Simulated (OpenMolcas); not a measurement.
**Re⁴⁺ among point charges: CASSCF and CASPT2 levels and susceptibility**

How does a field of 2 point charges split the states of Re⁴⁺, and what χT follows?

Method: state-averaged CASSCF and CASPT2, spin-orbit coupling by RASSI with atomic mean-field integrals. Code: OpenMolcas 26.06.

**1. Starting point**

- Species: Re⁴⁺ (rhenium, Z = 75, 71 electrons)
- Basis: ANO-RCC-VDZP [7s6p4d2f1g], 68 functions
- Scalar Hamiltonian: DKH2, point nucleus
- Inactive shells: 1s 2s 2p 3s 3p 3d 4s 4p 4d 4f 5s 5p
- Active space: 3 electrons in 5 orbitals (5d)
- Some configurations of this space: 5d3
- Orbitals: optimised for each spin and parity, averaged over all roots

Outer shells as boxes (Hund's rule):

5d3
```
5d [↑ ][↑ ][↑ ][  ][  ]
```

The ion sits among 2 point charges of -2.5 e arranged as a linear pair (D∞h), 2.15 Å from the ion.

Each step is its own input file, run in one work folder so that later steps find the files of earlier ones. Labels, J, g values, rates, χT and fits are worked out afterwards by a script from the matrices that RASSI stores. The input lists half of the charges; inversion (Group=XYZ) makes the rest.

**2. Basis and integrals**

a.inp

```
&GATEWAY
Coord
1

Re 0.0 0.0 0.0
Basis=ANO-RCC-VDZP
Group=XYZ
NoMove
AngMom=0.0 0.0 0.0
AMFI
XField
1 Angstrom 0
0.000000 0.000000 2.150000 -2.500000
&SEWARD
```

Run with:

```console
$ OMP_NUM_THREADS=1 MOLCAS_MEM=1689 MOLCAS_PROJECT=a pymolcas a.inp > a.log
```

Output:

```text
Basis set label: RE.ANO-RCC...7S6P4D2F1G.

      Electronic valence basis set:
      ------------------
      Associated Effective Charge  75.000000 au
      Associated Actual Charge     75.000000 au
      Nuclear Model: Point charge

      Shell  nPrim  nBasis  Cartesian Spherical Contaminant
         s      24       7        X
         p      21       6        X
         d      15       4                 X
         f      11       2                 X
         g       4       1                 X
                  Relativistic Douglas-Kroll-Hess integrals:
                    - DKH order of Hamiltonian: 2
                    - DKH order of Properties : 0
                  Atomic mean-field integrals
```

**3. CASSCF: quartets of even parity, 10 roots**

a.inp

```
&RASSCF
FileOrb=start.orb
Symmetry=1
Spin=4
nActEl=3 0 0
Inactive=15 19
Ras2=5 0
CIRoot=10 10 1
SDav=10
CIMx=300
Iter=120 100
PrWF=0.3
OrbListing=Nothing
MaxOrb=0
>>> COPY $Project.JobIph JOB001
```

Run with:

```console
$ OMP_NUM_THREADS=1 MOLCAS_MEM=1689 MOLCAS_PROJECT=a pymolcas a.inp > a.log
```

start.orb holds the contracted functions of the basis, ordered by shell, or the orbitals of the step before.

Output, cut to the lines that bear on the results:

```text
[...]
      Number of active orbitals                  5
[...]
      Spin quantum number                      1.5
[...]
      Active orbitals                            5   0
[...]
      Number of CSFs                            10
      Number of root(s) required                10
[...]
      Convergence after 11 iterations
[...]
      Natural orbitals and occupation numbers for root  1
      sym 1:   0.039764   0.960236   1.000000   0.039764   0.960236
      Natural orbitals and occupation numbers for root  2
      sym 1:   1.000000   0.960236   0.039764   0.960236   0.039764
      Natural orbitals and occupation numbers for root  3
      sym 1:   0.984814   0.015186   1.000000   0.984814   0.015186
::    RASSCF root number  1 Total energy: -16678.34485793
::    RASSCF root number  2 Total energy: -16678.34485793
::    RASSCF root number  3 Total energy: -16678.34396948
[...]
::    RASSCF root number  7 Total energy: -16678.28046638
::    RASSCF root number  8 Total energy: -16678.25067712
::    RASSCF root number  9 Total energy: -16678.25067712
::    RASSCF root number 10 Total energy: -16678.16162326
```

**4. CASSCF: doublets of even parity, 40 roots**

a.inp

```
&RASSCF
FileOrb=start.orb
Symmetry=1
Spin=2
nActEl=3 0 0
Inactive=15 19
Ras2=5 0
CIRoot=40 40 1
SDav=40
CIMx=300
Iter=120 100
PrWF=0.3
OrbListing=Nothing
MaxOrb=0
>>> COPY $Project.JobIph JOB002
```

Output, cut to the lines that bear on the results:

```text
[...]
      Number of active orbitals                  5
[...]
      Spin quantum number                      0.5
[...]
      Active orbitals                            5   0
[...]
      Number of CSFs                            40
      Number of root(s) required                40
[...]
      Convergence after  7 iterations
[...]
      Natural orbitals and occupation numbers for root  1
      sym 1:   0.949420   0.079225   0.130477   1.761653   0.079225
      Natural orbitals and occupation numbers for root  2
      sym 1:   1.761653   0.079225   0.130477   0.949420   0.079225
      Natural orbitals and occupation numbers for root  3
      sym 1:   1.000000   0.500000   0.000000   1.000000   0.500000
::    RASSCF root number  1 Total energy: -16678.31323347
::    RASSCF root number  2 Total energy: -16678.31323347
::    RASSCF root number  3 Total energy: -16678.29267363
[...]
::    RASSCF root number 27 Total energy: -16678.17802052
::    RASSCF root number 28 Total energy: -16678.17802052
::    RASSCF root number 29 Total energy: -16678.15775740
::    RASSCF root number 30 Total energy: -16678.15775740
```

**5. RASSI: spin-orbit coupling between the states**

a.inp

```
&RASSI
NrOfJobIphs=2 10 40
1 2 3 4 5 6 7 8 9 10
1 2 3 4 5 6 7 8 9 10 11 12 13 14 15 16 17 18 19 20 21 22 23 24 25 26 27
28 29 30 31 32 33 34 35 36 37 38 39 40
IphNames
JOB001
JOB002
EJob
SpinOrbit
DIPRint=1.0
SOCoupling=1000.0
Subsets=2
Property=9
'ANGMOM' 1 'ANGMOM' 2 'ANGMOM' 3 'MLTPL  1' 1 'MLTPL  1' 2 'MLTPL  1' 3
'AMFI' 1 'AMFI' 2 'AMFI' 3
SOProperty=3
'ANGMOM' 1 'ANGMOM' 2 'ANGMOM' 3
```

Output:

```text
SPIN-FREE ENERGIES:
  (Shifted by EMIN (a.u.) =     -16678.3448579269)

 SF State       Relative EMIN(au)   Rel lowest level(eV)    D:o, cm**(-1)      L_eff

     1             0.0000000000        0.0000000000              0.0000         2.4
     2             0.0000000000        0.0000000000              0.0000         2.4
     3             0.0008884442        0.0241757976            194.9910         2.7
    11             0.0316244579        0.8605453398           6940.7662         3.2
    12             0.0316244579        0.8605453398           6940.7662         3.2
     4             0.0514445369        1.3998771631          11290.7708         2.9
     5             0.0514445369        1.3998771631          11290.7708         2.9
    13             0.0521842985        1.4200071025          11453.1297         5.0
    14             0.0521842985        1.4200071025          11453.1297         5.0
    15             0.0589092733        1.6030029896          12929.0910         1.6
    16             0.0589092733        1.6030029896          12929.0910         1.6
    17             0.0627059701        1.7063163732          13762.3697         3.9
    18             0.0627059701        1.7063163732          13762.3697         3.9
     6             0.0643915466        1.7521832452          14132.3110         2.9
     7             0.0643915466        1.7521832452          14132.3110         2.9
    19             0.0721633182        1.9636639245          15838.0177         4.5
    20             0.0721633182        1.9636639245          15838.0177         4.5
    21             0.0814340656        2.2159338123          17872.7115         3.7
    22             0.0814340656        2.2159338123          17872.7115         3.7
    23             0.0866575713        2.3580726438          19019.1385         3.2
     8             0.0941808088        2.5627903650          20670.2983         1.8
     9             0.0941808088        2.5627903650          20670.2983         1.8
    24             0.1147214676        3.1217301669          25178.4518         2.6
    25             0.1200885484        3.2677758731          26356.3899         4.4
    26             0.1200885484        3.2677758731          26356.3899         4.4
    27             0.1244725416        3.3870704063          27318.5652         3.0
    28             0.1244725416        3.3870704063          27318.5652         3.0
    29             0.1319460017        3.5904336151          28958.8001         2.6
    30             0.1334486143        3.6313217880          29288.5854         4.6
    31             0.1334486143        3.6313217880          29288.5854         4.6
    32             0.1391833840        3.7873728222          30547.2219         3.7
    33             0.1391833840        3.7873728222          30547.2219         3.7
    34             0.1422035956        3.8695569652          31210.0817         3.1
    35             0.1492974665        4.0625910272          32767.0064         4.4
    36             0.1492974665        4.0625910272          32767.0064         4.4
    37             0.1668374103        4.5398772118          36616.5791         2.8
    38             0.1668374103        4.5398772118          36616.5791         2.8
    10             0.1832346650        4.9860692421          40215.3605         1.3
    39             0.1871005276        5.0912647231          41063.8193         3.3
    40             0.1871005276        5.0912647231          41063.8193         3.3
Eigenvalues of complex Hamiltonian:
   -----------------------------------
  (Shifted by EMIN (a.u.) =     -16678.3448579269)

 SO State       Relative EMIN(au)   Rel lowest level(eV)    D:o, cm**(-1)     J-value

     1            -0.0410622760        0.0000000000              0.0000         1.4
     2            -0.0410622760        0.0000000000              0.0000         1.4
     3            -0.0235403552        0.4767957546           3845.6171         1.7
     4            -0.0235403552        0.4767957546           3845.6171         1.7
     5            -0.0176771201        0.6363425120           5132.4485         2.3
     6            -0.0176771201        0.6363425120           5132.4485         2.3
     7            -0.0097566415        0.8518697144           6870.7926         2.3
     8            -0.0097566415        0.8518697144           6870.7926         2.3
     9             0.0047300678        1.2460731548          10050.2578         3.1
    10             0.0047300678        1.2460731548          10050.2578         3.1
    11             0.0081018663        1.3378244662          10790.2820         3.5
    12             0.0081018663        1.3378244662          10790.2820         3.5
    13             0.0176127282        1.5966282030          12877.6749         1.7
    14             0.0176127282        1.5966282030          12877.6749         1.7
    15             0.0261753481        1.8296289601          14756.9528         2.3
    16             0.0261753481        1.8296289601          14756.9528         2.3
    17             0.0274056844        1.8631081160          15026.9804         1.6
    18             0.0274056844        1.8631081160          15026.9804         1.6
    19             0.0285088336        1.8931263361          15269.0936         2.3
    20             0.0285088336        1.8931263361          15269.0936         2.3
    21             0.0314658809        1.9735916937          15918.0905         3.0
    22             0.0314658809        1.9735916937          15918.0905         3.0
    23             0.0371109653        2.1272022645          17157.0433         1.8
    24             0.0371109653        2.1272022645          17157.0433         1.8
    25             0.0381308141        2.1549537650          17380.8743         2.8
    26             0.0381308141        2.1549537650          17380.8743         2.8
    27             0.0442877349        2.3224921147          18732.1622         1.5
    28             0.0442877349        2.3224921147          18732.1622         1.5
    29             0.0528120183        2.5544496831          20603.0262         2.7
    30             0.0528120183        2.5544496831          20603.0262         2.7
    31             0.0558183200        2.6362553187          21262.8331         3.0
    32             0.0558183200        2.6362553187          21262.8331         3.0
    33             0.0611810890        2.7821836964          22439.8248         1.9
    34             0.0611810890        2.7821836964          22439.8248         1.9
    35             0.0615091022        2.7911093904          22511.8154         1.8
    36             0.0615091022        2.7911093904          22511.8154         1.8
    37             0.0659926161        2.9131120206          23495.8330         3.1
    38             0.0659926161        2.9131120206          23495.8330         3.1
    39             0.0701273253        3.0256231899          24403.2968         2.1
    40             0.0701273253        3.0256231899          24403.2968         2.1
    41             0.0704439278        3.0342383821          24472.7830         2.5
Weights of the five most important spin-orbit-free states for each spin-orbit state.

 SO State  Total energy (au)           Spin-free states, spin, and weights
 -------------------------------------------------------------------------------------------------------
    1        -0.041062       3 1.5  0.3149    2 1.5  0.2334    1 1.5  0.2334   15 0.5  0.0608   16 0.5  0.0608
    2        -0.041062       3 1.5  0.3149    2 1.5  0.2334    1 1.5  0.2334   15 0.5  0.0608   16 0.5  0.0608
    3        -0.023540       3 1.5  0.3614    1 1.5  0.2585    2 1.5  0.2585   15 0.5  0.0304   16 0.5  0.0304
    4        -0.023540       3 1.5  0.3614    1 1.5  0.2585    2 1.5  0.2585   15 0.5  0.0304   16 0.5  0.0304
    5        -0.017677       1 1.5  0.4119    2 1.5  0.4119    3 1.5  0.0594   15 0.5  0.0274   16 0.5  0.0274
    6        -0.017677       1 1.5  0.4119    2 1.5  0.4119    3 1.5  0.0594   15 0.5  0.0274   16 0.5  0.0274
    7        -0.009757       2 1.5  0.2759    1 1.5  0.2759   12 0.5  0.1928   11 0.5  0.1928    5 1.5  0.0147
    8        -0.009757       2 1.5  0.2759    1 1.5  0.2759   12 0.5  0.1928   11 0.5  0.1928    5 1.5  0.0147
    9         0.004730       3 1.5  0.5266    1 1.5  0.1172    2 1.5  0.1172    5 1.5  0.0449    4 1.5  0.0449
   10         0.004730       3 1.5  0.5266    1 1.5  0.1172    2 1.5  0.1172    5 1.5  0.0449    4 1.5  0.0449
   11         0.008102       3 1.5  0.5001    2 1.5  0.1617    1 1.5  0.1617   23 0.5  0.0596    5 1.5  0.0293
   12         0.008102       3 1.5  0.5001    2 1.5  0.1617    1 1.5  0.1617   23 0.5  0.0596    5 1.5  0.0293
```

These steps took 12 s in all on 1 thread of Arm Neoverse V1, shared host.

States without spin-orbit coupling:

```
 state  degeneracy  E (cm-1)  free-ion L (%)
   4Pi           2         0          F (67)
4Sigma           1       195          F (86)
2Delta           2      6941          G (32)
4Delta           2     11291         F (100)
    2H           2     11453         H (100)
   2Pi           2     12929          P (50)
  2Phi           2     13762          G (59)
  4Phi           2     14132         F (100)
2Gamma           2     15838          H (57)
   2Pi           2     17873          G (65)
2Sigma           1     19019          G (63)
   4Pi           2     20670          P (67)
2Sigma           1     25178          P (57)
2Gamma           2     26356          G (57)
2Delta           2     27319          G (48)
2Sigma           1     28959          D (68)
  2Phi           2     29289          H (75)
   2Pi           2     30547          H (37)
2Sigma           1     31210          P (42)
2Delta           2     32767          H (77)
   2Pi           2     36617          D (42)
4Sigma           1     40215          P (86)
  2Phi           2     41064          F (77)
2Delta           2     44553          D (73)
```

With spin-orbit coupling:

```
E (cm-1)  Degeneracy  2S+1                g
     0.0           2     4   0.00 0.00 1.02
    3846           2     4   0.00 0.00 4.61
    5132           2     4   0.88 0.88 2.71
    6871           2     4   0.00 0.00 7.05
   10050           2     4   0.00 0.00 4.66
   10790           2     4   1.95 4.05 4.05
   12878           2     4   0.00 0.00 1.41
   14757           2     2   0.00 0.00 6.57
   15027           2     2   0.00 0.00 8.66
   15269           2     2   0.00 0.00 8.03
   15918           2     4   0.15 0.15 1.19
   17157           2     4   0.00 0.00 5.31
   17381           2     2   0.00 0.00 2.19
   18732           2     2   0.16 0.95 0.95
   20603           2     4   0.00 0.00 1.52
   21263           2     4   0.00 0.00 4.50
   22440           2     4   0.00 0.00 7.92
   22512           2     2  0.00 0.00 12.00
   23496           2     2   0.00 0.00 3.97
   24403           2     4   1.12 1.12 2.95
   24473           2     4   0.00 0.00 8.04
   24550           2     2  0.00 0.00 10.26
   25899           2     2   1.02 2.67 2.67
   26831           2     2   0.00 0.00 4.79
```

The table of states holds 24 of 29 computed; the rest, higher up, is left out. Principal g values are given for doublets only; a zero marks a field direction without first-order Zeeman splitting.

Powder χT (cm³ K/mol): 0.03 at 2 K, 0.03 at 5 K, 0.03 at 10 K, 0.03 at 20 K, 0.04 at 50 K, 0.05 at 100 K, 0.05 at 150 K, 0.06 at 200 K, 0.06 at 250 K, 0.07 at 300 K.

Orbitals of the lowest block (energies include the constant potential of the surroundings):

```
shell     space  energy (hartree)  mean occupation  ⟨r²⟩ (bohr²)
   1s  inactive        -2643.3414            2.000      0.000416
   2s  inactive         -464.2492            2.000       0.00679
   2p  inactive         -406.8970            6.000       0.00563
   3s  inactive         -110.1587            2.000        0.0443
   3p  inactive          -92.8317            6.000        0.0450
   3d  inactive          -72.3271           10.000        0.0377
   4s  inactive          -24.5649            2.000         0.220
   4p  inactive          -18.7475            6.000         0.248
   4d  inactive          -11.1380           10.000         0.290
   4f  inactive           -2.6666           14.000         0.405
   5s  inactive           -4.1243            2.000          1.22
   5p  inactive           -2.5083            6.000          1.60
   5d      RAS2                              3.000          3.21
```

**6. CASPT2: IPEA 0.25, imaginary shift 0.1 (closed shells correlated: 5s 5p)**

a.inp

```
>>> COPY JOB001 $Project.JobIph
&CASPT2
Multistate=10 1 2 3 4 5 6 7 8 9 10
NoMult
Frozen=14 16
IPEA=0.25
Imaginary=0.1
MaxIter=60
WThr=0.0 0.3 0.05
PrWF=0.5
NoMix
>>> COPY JOB002 $Project.JobIph
&CASPT2
Multistate=40 1 2 3 4 5 6 7 8 9 10 11 12 13 14 15 16 17 18 19 20 21 22
23 24 25 26 27 28 29 30 31 32 33 34 35 36 37 38 39 40
NoMult
Frozen=14 16
IPEA=0.25
Imaginary=0.1
MaxIter=60
WThr=0.0 0.3 0.05
PrWF=0.5
NoMix
```

Output, cut to the lines that bear on the results:

```text
[...]
      Active orbitals                            5   0
[...]
      E2 (Variational):          -0.1759191542
      Total energy:          -16678.5207770811
[...]
::    CASPT2 Root  1     Total energy: -16678.52077708
::    CASPT2 Root  2     Total energy: -16678.52077707
[...]
::    CASPT2 Root 27     Total energy: -16678.36537304
::    CASPT2 Root 28     Total energy: -16678.36537305
::    CASPT2 Root 29     Total energy: -16678.34574427
::    CASPT2 Root 30     Total energy: -16678.34574335
```

Time for this run: 5.5 s (1 thread of Arm Neoverse V1, shared host).

SS-CASPT2: lowest energy less the reference's lowest, -0.1771 hartree; reference weights 0.960 to 0.972.

Spin-free states, with their symmetry labels:

```
 state  degeneracy  E (cm-1)  free-ion L (%)
4Sigma           1         0          F (86)
   4Pi           2       257          F (67)
2Delta           2      5983          G (32)
    2H           2     11455         H (100)
   2Pi           2     11460          P (50)
4Delta           2     12213         F (100)
  2Phi           2     12880          G (59)
  4Phi           2     14030         F (100)
2Gamma           2     14642          H (57)
   2Pi           2     17051          G (65)
2Sigma           1     17223          G (63)
   4Pi           2     19617          P (67)
2Sigma           1     22412          P (57)
2Gamma           2     26179          G (57)
2Delta           2     26422          G (48)
2Sigma           1     27607          D (68)
  2Phi           2     28371          H (75)
   2Pi           2     29010          H (37)
2Sigma           1     29574          P (42)
2Delta           2     31261          H (77)
   2Pi           2     34364          D (42)
  2Phi           2     38672          F (77)
4Sigma           1     39111          P (86)
2Delta           2     41092          D (73)
```

With spin-orbit coupling:

| E (cm-1) | Degeneracy | 2S+1 | g |
| --- | --- | --- | --- |
| 0 | 2 | 4 | 0.07 0.07 1.00 |
| 4040 | 2 | 4 | 0.00 0.00 4.68 |
| 5400 | 2 | 4 | 0.75 0.75 2.70 |
| 6790 | 2 | 4 | 0.00 0.00 6.90 |
| 10190 | 2 | 4 | 0.00 0.00 4.61 |
| 10820 | 2 | 4 | 2.02 4.07 4.07 |
| 12840 | 2 | 4 | 0.00 0.00 1.42 |
| 14600 | 2 | 2 | 0.00 0.00 6.76 |
| 14870 | 2 | 2 | 0.00 0.00 7.85 |
| 14930 | 2 | 2 | 0.00 0.00 8.75 |
| 16310 | 2 | 4 | 0.43 0.43 0.61 |
| 16930 | 2 | 2 | 0.00 0.00 2.15 |
| 17580 | 2 | 4 | 0.00 0.00 5.14 |
| 18330 | 2 | 4 | 0.51 0.51 0.73 |
| 20910 | 2 | 4 | 0.00 0.00 1.60 |
| 21180 | 2 | 2 | 0.00 0.00 4.52 |
| 22450 | 2 | 4 | 0.00 0.00 7.80 |
| 22720 | 2 | 2 | 0.00 0.00 12.00 |
| 22780 | 2 | 2 | 0.00 0.00 3.98 |
| 23270 | 2 | 4 | 1.05 1.05 2.82 |
| 24250 | 2 | 2 | 0.00 0.00 10.03 |
| 24550 | 2 | 2 | 0.00 0.00 7.99 |
| 24880 | 2 | 2 | 1.22 2.57 2.57 |
| 26550 | 2 | 2 | 0.00 0.00 5.02 |

Powder χT (cm³ K/mol): 0.03 at 2 K, 0.03 at 5 K, 0.03 at 10 K, 0.03 at 20 K, 0.04 at 50 K, 0.04 at 100 K, 0.05 at 150 K, 0.06 at 200 K, 0.06 at 250 K, 0.07 at 300 K.

**7. The methods side by side**

A. CASSCF
B. SS-CASPT2, IPEA 0.25, imaginary shift 0.1 (closed shells correlated: 5s 5p)

```
method  ground state  first state of that spin (cm-1)  first gap with spin-orbit (cm-1)  χT at 300 K
     A           4Pi                       4Sigma 195                            3845.6         0.07
     B        4Sigma                        4Pi 256.9                            4035.8         0.07
```

(Part 1 of 2 ends here.)
